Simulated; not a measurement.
# Rb2Ir: a trial structure relaxed, part 2 of 2

The task: take a trial cell of Rb2Ir to zero force and stress.

DFT PBE, scalar-relativistic, plane waves, PAW. The steps go on from the part before.

### 4 Another rough relaxation

The end of the coarse run is made exact in the group found at a tolerance of 0.06 Å and reduced to its primitive cell.

The input, input.yaml:

```yaml
crystal:
  lattice:
    - [6.486151854, 0.0, 0.0]
    - [0.0, 6.486151854, 0.0]
    - [0.0, 0.0, 2.9004409628]
  atoms:
    - { symbol: Rb, position: [0.0, 0.5, 0.0] }
    - { symbol: Rb, position: [0.5, 0.0, 0.0] }
    - { symbol: Ir, position: [0.0, 0.0, 0.0] }
basis:
  ecutwfc: 420
kpoints:
  mp_grid: { grid: [4, 4, 6] }
hamiltonian:
  xc: pbe
scf:
  occupations: { method: gaussian, width: 0.1 }
  lower_state_search: "off"
output:
  forces: true
  stress: true
  eigenvalues: true
relax:
  adjacent_minimum: "off"
  f_tol: 0.04
  max_steps: 70
  cell: { stress_tol: 0.4 }
```

Run with:

```
> dft run input.yaml --threads 1 --pin off --max-ram 2048MiB --backend cpu --events-out ev --progress --plain --runs-dir out
```

The log of the run, shortened:

```text
Warning: RAYON_NUM_THREADS=1 ignored (pool sized by the plan → 1); use --threads N
[...]
Pseudopotentials: kind: paw
Pseudopotential: Rb, paw, valence charge 9, recommended cutoff 420 eV (normal), Rb.paw
Pseudopotential: Ir, paw, valence charge 17, recommended cutoff 420 eV (normal), Ir.paw
Functional definition: PBE
[...]
Crystal: 3 atoms, lattice volume = 122.022 Å³
[...]
  F+E_penalty+E_count = -18466.76212868 eV   max|allowed force component| = 4.898e-30 eV/Å   (the final SCF, on the basis selected at the relaxed cell)
  cell:  # Å, volume = 121.7045 Å³
    - [6.3936698398838026, 2.5185360964595645e-34, 0.0]
    - [2.5185360964595645e-34, 6.3936698398838026, 0.0]
    - [0.0, 0.0, 2.97718757298873]
  atoms:
    - { symbol: Rb, position: [8.259318789836394e-36, 0.5, 0.0] }
    - { symbol: Rb, position: [0.5, -9.327375812980833e-37, 0.0] }
    - { symbol: Ir, position: [-6.326183906317052e-36, -4.687852092534409e-37, 0.0] }
```

It took 8.6 s on 1 thread of Intel Xeon 6975P-C (Granite Rapids), shared host; peak memory 0.44 GiB.

Relaxation path:

| step | E - E(step 1) (eV/cell) | largest force component (eV/Å) | pressure (GPa) | volume (Å³) |
| --- | --- | --- | --- | --- |
| 1 | 0.0000 | 0.0000 | 0.23 | 122.02 |
| 2 | -0.0270 | 0.0000 | 0.09 | 121.65 |
| 3 | -0.0290 | 0.0000 | 0.04 | 121.70 |
| 4 | -0.0290 | 0.0000 | 0.04 | 121.70 |

Step 1 is the start. Step 4 repeats the geometry before it on a plane-wave basis chosen anew for that cell, so its energy need not be comparable with the rows above.

|  | before | after | change |
| --- | --- | --- | --- |
| a (Å) | 6.486 | 6.394 | -1.4 % |
| b (Å) | 6.486 | 6.394 | -1.4 % |
| c (Å) | 2.900 | 2.977 | +2.6 % |
| volume (Å³/atom) | 40.67 | 40.57 | -0.3 % |
| shortest distance (Å) | 2.900 | 2.977 | +2.6 % |
| space group (0.01 Å) | P4/mmm | P4/mmm | same |

Forces and stress were held to the start's 16 operations: a distortion of lower symmetry was not tested.

### 5 Spin check on a coarse mesh

The input, input.yaml:

```yaml
crystal:
  lattice:
    - [6.3936698399, 0.0, 0.0]
    - [0.0, 6.3936698399, 0.0]
    - [0.0, 0.0, 2.977187573]
  atoms:
    - { symbol: Rb, position: [0.0, 0.5, 0.0] }
    - { symbol: Rb, position: [0.5, 0.0, 0.0] }
    - { symbol: Ir, position: [0.0, 0.0, 0.0], spin: 1.0 }
basis:
  ecutwfc: 420
kpoints:
  mp_grid: { grid: [4, 4, 6] }
hamiltonian:
  xc: pbe
scf:
  occupations: { method: gaussian, width: 0.1 }
  lower_state_search: "off"
output:
  forces: true
  stress: true
  eigenvalues: true
  populations: true
magnetization:
  spin_polarized: true
```

Run with:

```
> dft run input.yaml --threads 1 --pin off --max-ram 2048MiB --backend cpu --events-out ev --progress --plain --runs-dir out
```

The log of the run, shortened:

```text
[...]
SCF converged after 24 iterations
Magnetization: 0.2253 μB (17.6126 up, 17.3874 down)
Absolute magnetization: 0.2578 μB (∫|ρ↑−ρ↓|, with the PAW one-centre terms)
Spin contamination: 0.0066 ħ² per cell (⟨S²⟩ above its minimum at these occupations)
[...]
        0.075519       0.000000       0.000000
        0.000000       0.075519       0.000000
        0.000000       0.000000       0.068616
  P = ⅓ Tr σ = 0.0732 GPa (0.732 kbar)
--- Band table (eV; the first three rows and the last of 48) ---
[... band rows left out ...]
[...]
--- Löwdin populations: 3 sites ---
  site symbol       q [e]    m [muB]
     0     Rb      8.4464    -0.0044
     1     Rb      8.4464    -0.0044
     2     Ir     17.6740     0.2363
  spilling = 0.012377 (of n_electrons = 35.000000)
```

Run time: 10 s. Hardware: 1 thread of Intel Xeon 6975P-C (Granite Rapids), shared host; peak memory 0.45 GiB.

Site by site:

| atom | moment in the atom's sphere (μB) | Löwdin electrons |
| --- | --- | --- |
| Rb1 | 0.00 | 8.45 |
| Rb2 | 0.00 | 8.45 |
| Ir3 | 0.21 | 17.67 |

The Löwdin counts miss 0.43 of the 35 electrons, which the atomic orbitals do not span, so they are no charges.

The same cell is solved with trial moments on Ir. The largest site moment that stays is 0.21 μB and the cell's total 0.23 μB. The workflow keeps spin only above 0.25 μB on a site, so the next run goes without spin.

### 6 Final relaxation

The end of the coarse run is made exact in the group found at a tolerance of 0.06 Å and reduced to its primitive cell.

The input, input.yaml:

```yaml
crystal:
  lattice:
    - [6.3936698399, 0.0, 0.0]
    - [0.0, 6.3936698399, 0.0]
    - [0.0, 0.0, 2.977187573]
  atoms:
    - { symbol: Rb, position: [0.0, 0.5, 0.0] }
    - { symbol: Rb, position: [0.5, 0.0, 0.0] }
    - { symbol: Ir, position: [0.0, 0.0, 0.0] }
basis:
  ecutwfc: 420
kpoints:
  mp_grid: { grid: [8, 8, 16] }
hamiltonian:
  xc: pbe
scf:
  occupations: { method: gaussian, width: 0.1 }
output:
  forces: true
  stress: true
  eigenvalues: true
  write_density: true
  write_potential: true
  elf: true
  volumetric_format: npy
relax:
  adjacent_minimum: "off"
  f_tol: 0.01
  max_steps: 80
  cell: { stress_tol: 0.05 }
```

Run with:

```
> dft run input.yaml --threads 1 --pin off --max-ram 2048MiB --backend cpu --events-out ev --progress --plain --runs-dir out
```

The log of the run, shortened:

```text
Warning: RAYON_NUM_THREADS=1 ignored (pool sized by the plan → 1); use --threads N
[...]
Pseudopotentials: kind: paw
Pseudopotential: Rb, paw, valence charge 9, recommended cutoff 420 eV (normal), Rb.paw
Pseudopotential: Ir, paw, valence charge 17, recommended cutoff 420 eV (normal), Ir.paw
Functional definition: PBE
[...]
Crystal: 3 atoms, lattice volume = 121.704 Å³
[...]
  F+E_penalty+E_count = -18466.78520705 eV   max|allowed force component| = 5.654e-30 eV/Å   (the final SCF, on the basis selected at the relaxed cell)
  cell:  # Å, volume = 123.0525 Å³
    - [6.458329816953506, 1.2423915612153377e-34, 0.0]
    - [1.2423915612153377e-34, 6.458329816953506, 0.0]
    - [0.0, 0.0, 2.950189208629805]
  atoms:
    - { symbol: Rb, position: [4.917548651652874e-34, 0.5, 0.0] }
    - { symbol: Rb, position: [0.5, -1.0031010888398814e-35, 0.0] }
    - { symbol: Ir, position: [-1.704389357401253e-34, 5.018447089621224e-35, 0.0] }
```

Wall time 45 s (1 thread of Intel Xeon 6975P-C (Granite Rapids), shared host); peak memory 0.62 GiB.

The steps of the relaxation:

| step | energy from step 1 (eV/cell) | largest force component (eV/Å) | pressure (GPa) | volume (Å³) |
| --- | --- | --- | --- | --- |
| 1 | 0.0000 | 0.0000 | 0.17 | 121.70 |
| 2 | -0.0054 | 0.0000 | 0.01 | 122.88 |
| 3 | -0.0060 | 0.0000 | 0.00 | 123.05 |
| 4 | -0.0060 | 0.0000 | 0.00 | 123.05 |

Step 1 is the start. Step 4 repeats the geometry before it on a plane-wave basis chosen anew for that cell, so its energy need not be comparable with the rows above.

|  | before | after | change |
| --- | --- | --- | --- |
| a (Å) | 6.394 | 6.458 | +1.0 % |
| b (Å) | 6.394 | 6.458 | +1.0 % |
| c (Å) | 2.977 | 2.950 | -0.9 % |
| volume (Å³/atom) | 40.57 | 41.02 | +1.1 % |
| shortest distance (Å) | 2.977 | 2.950 | -0.9 % |
| space group (0.01 Å) | P4/mmm | P4/mmm | same |

Forces and stress were held to the start's 16 operations: a distortion of lower symmetry was not tested.

Density in a lattice plane of the grid's cell (edges 6.46 and 6.46 Å, at 0.000 of the third edge), which holds Rb and Ir.

Ten even steps from ' ' (0.01 e/Å³) to '@' (8.98 e/Å³):
```
@@%%==..          ..::::::::::..          ..==%%
==--::              ..........              ::--
..                                              
                                                
                                                
                                                
                                                
......                                      ....
::::::..                                  ..::::
....::..                                  ..::..
::::::..                                  ..::::
......                                      ....
                                                
                                                
                                                
                                                
..                                              
==--::              ..........              ::--
@@%%==..          ..::::::::::..          ..==%%
@@@@**::          ..::......::..          ::**@@
```
Columns run along the first of these edges and rows up along the second, over one cell in 24 and 20 even steps from the bottom left corner. Atoms in the plane (fractional): Rb at (0.00, 0.50), Rb at (0.50, 1.00), Ir at (1.00, 0.00).

ELF in the same plane.

Ten even steps from ' ' (0.00) to '@' (0.87):
```
**####**====....**@@@@**==**@@@@**....====**####
####**======::..--%%@@@@@@@@@@%%--..::======**##
++++========::  ..++%%@@@@@@%%++..  ::========++
============::    ..--++**++--..    ::==========
......::::::....      ......      ....::::::....
::....                                      ....
%%%%**==::                              ::==**%%
@@@@@@@@++::      ....::::::....      ::++@@@@@@
--**@@@@%%==      ..::======::..      ==%%@@@@**
  ::%%@@%%++..    ..--==++==--..    ..++%%@@%%::
--**@@@@%%==      ..::======::..      ==%%@@@@**
@@@@@@@@++::      ....::::::....      ::++@@@@@@
%%%%**==::                              ::==**%%
::....                                      ....
......::::::....      ......      ....::::::....
============::    ..--++**++--..    ::==========
++++========::  ..++%%@@@@@@%%++..  ::========++
####**======::..--%%@@@@@@@@@@%%--..::======**##
**####**====....**@@@@**==**@@@@**....====**####
--++##**++==....##@@%%::  ::%%@@##....==++**##++
```
Columns run along the first of these edges and rows up along the second, over one cell in 24 and 20 even steps from the bottom left corner. Atoms in the plane (fractional): Rb at (0.00, 0.50), Rb at (0.50, 1.00), Ir at (1.00, 0.00).

Both are smooth fields of the valence electrons: close to the nuclei they are not physical.

### 7 Results

This closing draws on all 2 parts. Changes of volume or cell count from the first structure of part 1.

| quantity | value |
| --- | --- |
| symmetry at the end (tolerance 0.05 Å) | space group P4/mmm (No. 123) |
| conventional cell | a = 6.458 Å, b = 6.458 Å, c = 2.950 Å, α = 90.00°, β = 90.00°, γ = 90.00° |
| volume | 41.02 Å³/atom |
| energy over the elements | +1.08 eV/atom |
| gap on the mesh | none (metal) |

What this shows: The space group P4/mmm (No. 123) is kept, and the volume per atom grows by 4.1 % from the first guess. With a positive formation energy it can't be a ground state. No finished test with a distortion of lower symmetry is shown, so the end may be a saddle point. Spin-orbit coupling is left out for Ir. Other magnetic orders were not searched.
